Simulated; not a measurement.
# ClH₅NOScSi: trial inputs and their diagnosis

3 inputs were typed for ClH₅NOScSi. Each is run as it stands; the log then has to tell whether the result can be used.

Computed with an electronic-structure code, Gaussian basis. Level: the settings change from run to run.

## Step 1: The molecule

An earlier PBE0-D4 in a triple-zeta def2 set relaxation fixed the geometry.

10 atoms, charge 0, spin multiplicity 1.

Atoms are counted from 1 here; the program's logs count them from 0.

Bond lengths: N1–Sc2 1.958 Å, N1–H6 1.013 Å, N1–H7 1.012 Å, Sc2–Cl3 2.322 Å, Sc2–O4 1.878 Å, O4–Si5 1.633 Å, Si5–H8 1.488 Å, Si5–H9 1.488 Å, Si5–H10 1.488 Å. Angles: Sc2–N1–H6 125.4°, Sc2–N1–H7 126.8°, H6–N1–H7 107.8°, N1–Sc2–Cl3 119.1°, N1–Sc2–O4 115.5°, Cl3–Sc2–O4 125.4°, Sc2–O4–Si5 177.4°, O4–Si5–H8 110.6°, O4–Si5–H9 110.1°, O4–Si5–H10 110.1°, H8–Si5–H9 108.7°, H8–Si5–H10 108.7°, H9–Si5–H10 108.6°.

As a file:

```xyz
10
charge 0, multiplicity 1
N     1.8969    1.0277    1.3418
Sc    0.3411   -0.1614    1.3159
Cl   -0.2710   -1.2622    3.2667
O    -0.5381   -0.3072   -0.3371
Si   -1.3523   -0.4791   -1.7418
H     2.4791    1.2142    2.1495
H     2.2647    1.5623    0.5651
H    -2.6119   -1.2410   -1.5267
H    -1.6937    0.8568   -2.3019
H    -0.5149   -1.2101   -2.7314
```

## Step 2: Input 1

Input file in.yaml:

```yaml
crystal:
  periodic: [false, false, false]
  atoms:
    - {symbol: N, position_ang: [1.748740, 1.232798, 1.399085]}
    - {symbol: Sc, position_ang: [0.356832, -0.156236, 1.351483]}
    - {symbol: Cl, position_ang: [-0.323191, -1.233583, 3.254996]}
    - {symbol: O, position_ang: [-0.571126, -0.343108, -0.364986]}
    - {symbol: Si, position_ang: [-1.161218, -0.387873, -1.638311]}
    - {symbol: H, position_ang: [2.508572, 1.360685, 2.025518]}
    - {symbol: H, position_ang: [2.499519, 1.488270, 0.590307]}
    - {symbol: H, position_ang: [-2.666055, -1.335407, -1.656508]}
    - {symbol: H, position_ang: [-1.707958, 0.936009, -2.539299]}
    - {symbol: H, position_ang: [-0.371559, -1.431610, -2.780293]}
basis:
  gaussian: {orbitals: def2-TZVP}
total_charge: 4
magnetization: {spin_polarized: true, initial_magnetization: 0}
hamiltonian: {xc: {name: LC-wPBE}}
output: {forces: true}
```

Launch:

```sh
dft run in.yaml --threads 4 --pin off --events-out ev --progress --plain --max-ram 10444MiB
```

What it wrote, cut to the lines that bear on the results:

```text
Functional definition: LC-wPBE
  name "LC-wPBE"
  cite "Vydrov & Scuseria, J. Chem. Phys. 125, 234109 (2006) doi:10.1063/1.2409292"
  cite "Heyd & Scuseria, J. Chem. Phys. 120, 7274 (2004) doi:10.1063/1.1668634"
  cite "Ernzerhof & Perdew, J. Chem. Phys. 109, 3313 (1998) doi:10.1063/1.476928"
  cite "Perdew, Burke & Ernzerhof, Phys. Rev. Lett. 77, 3865 (1996) doi:10.1103/PhysRevLett.77.3865"
  parent pbe
[...]
1482 factors; their error is unknown
504 factors; integrals over basis functions are off by at most 2.7e-5 eV
[...]
mean field -44645.83282497 eV, -1640.7040942853 hartree, gradient 3.0e-6 eV, S^2 2.043770; 15 other end points of the search recorded, 0 dependent functions left out
[...]
reference -44645.83282500 eV, -1640.7040942862 hartree; 34, 34 occupied and 177, 177 virtual orbitals, 1482 factors
Total energy: -44645.83282500 eV, -1640.7040942862 hartree
Atom 0 at     1.748740     1.232798     1.399085 Å, force     3.760989     1.210235    -3.422729 eV/Å
Atom 1 at     0.356832    -0.156236     1.351483 Å, force    -0.735094    -0.387810    -0.513766 eV/Å
Atom 2 at    -0.323191    -1.233583     3.254996 Å, force    -0.714549    -1.152901     2.151327 eV/Å
Atom 3 at    -0.571126    -0.343108    -0.364986 Å, force     4.407775     0.494908     9.149941 eV/Å
Atom 4 at    -1.161218    -0.387873    -1.638311 Å, force    -5.211681    -0.641526   -10.275163 eV/Å
Atom 5 at     2.508572     1.360685     2.025518 Å, force     0.966960     0.602267     2.994243 eV/Å
Atom 6 at     2.499519     1.488270     0.590307 Å, force    -2.327182    -0.076289     0.584437 eV/Å
Atom 7 at    -2.666055    -1.335407    -1.656508 Å, force    -0.154552     0.056568    -0.200044 eV/Å
Atom 8 at    -1.707958     0.936009    -2.539299 Å, force     0.048467    -0.212096    -0.137015 eV/Å
Atom 9 at    -0.371559    -1.431610    -2.780293 Å, force    -0.041134     0.106643    -0.331231 eV/Å
Dipole moment:    -0.070312     0.381733    -2.516345 e Å
```

It took 76 s on 4 threads of Arm Neoverse V1, shared host; peak memory 0.98 GiB.

What is wrong: The run converged, but a converged run isn't a right one. The charge is far from anything that the molecule holds. Its coordinates are also moved off the relaxed structure (shortest distance 0.99 Å, against 1.01 Å), and have to be restored too. It asks for charge +4; the species has 0. Its energy belongs to another ion. To mend it, type the charge that the molecule really has.

## Step 3: Input 2

Input file in.yaml:

```yaml
crystal:
  periodic: [false, false, false]
  atoms:
    - {symbol: N, position_ang: [1.896915, 1.027717, 1.341801]}
    - {symbol: Sc, position_ang: [0.341101, -0.161380, 1.315893]}
    - {symbol: Cl, position_ang: [-0.270986, -1.262238, 3.266678]}
    - {symbol: O, position_ang: [-0.538093, -0.307196, -0.337095]}
    - {symbol: Si, position_ang: [-1.352268, -0.479129, -1.741786]}
    - {symbol: H, position_ang: [2.479098, 1.214195, 2.149526]}
    - {symbol: H, position_ang: [2.264737, 1.562332, 0.565080]}
    - {symbol: H, position_ang: [-2.611853, -1.241046, -1.526742]}
    - {symbol: H, position_ang: [-1.693701, 0.856846, -2.301906]}
    - {symbol: H, position_ang: [-0.514949, -1.210091, -2.731429]}
basis:
  gaussian: {orbitals: "6-31G*"}
total_charge: -1
magnetization: {spin_polarized: true, initial_magnetization: 1}
hamiltonian: {xc: {name: SPW92}}
accuracy: high
scf: {max_iter: 3}
output: {forces: true}
```

Launched as before.

What it wrote:

```text
Error: invalid value for `basis.gaussian`: such a run doesn't read scf.max_iter; remove what it names
```

Wall time 0.05 s (4 threads of Arm Neoverse V1, shared host).

What is wrong: Refused before any calculation. The input holds a key that doesn't belong there. It also asks for charge -1 and multiplicity 2, another species or state than the molecule above. To mend it, remove the key, or spell it as the input reference has it, and set charge and spin to those of the species named.

## Step 4: Input 3

Input file in.yaml:

```yaml
crystal:
  periodic: [false, false, false]
  atoms:
    - {symbol: N, position_ang: [1.896915, 1.027717, 1.341801]}
    - {symbol: Sc, position_ang: [0.341101, -0.161380, 1.315893]}
    - {symbol: Cl, position_ang: [-0.270986, -1.262238, 3.266678]}
    - {symbol: O, position_ang: [-0.538093, -0.307196, -0.337095]}
    - {symbol: Si, position_ang: [-1.352268, -0.479129, -1.741786]}
    - {symbol: H, position_ang: [2.479098, 1.214195, 2.149526]}
    - {symbol: H, position_ang: [2.264737, 1.562332, 0.565080]}
    - {symbol: H, position_ang: [-2.611853, -1.241046, -1.526742]}
    - {symbol: H, position_ang: [-1.693701, 0.856846, -2.301906]}
    - {symbol: H, position_ang: [-0.514949, -1.210091, -2.731429]}
basis:
  gaussian: {orbitals: aug-cc-pVDZ, point_charges: [{charge: 2.00, position_ang: [5.803, 0.397, 0.005]}]}
magnetization: {spin_polarized: true, initial_magnetization: 1}
hamiltonian: {xc: {name: wB97}}
```

Launched as before.

What it wrote:

```text
Error: a molecule whose nuclei and cores have a total charge of 72 cannot have a net charge of 0 together with 1 unpaired electrons
```

Run time: 0.05 s. Hardware: 4 threads of Arm Neoverse V1, shared host.

**Diagnosis.** The program refused the input. The number of unpaired electrons doesn't fit the electron count. To mend it, make charge and initial_magnetization agree: an even electron count takes an even number of unpaired electrons, and remove the point charge.

## Step 5: How the tries ended

```
input              level      ended                                                            cause    time
    1  LC-wPBE/def2-TZVP  converged          the charge is far from anything that the molecule holds    76 s
    2       SPW92/6-31G*    refused                  the input holds a key that doesn't belong there  0.05 s
    3   wB97/aug-cc-pVDZ    refused  the number of unpaired electrons doesn't fit the electron count  0.05 s
```

In words: 1 converged, 2 refused. A refusal costs next to no computing time. The dangerous case is the input that converges on a wrong geometry, charge, spin, basis or grid: often only a look at the input shows it.
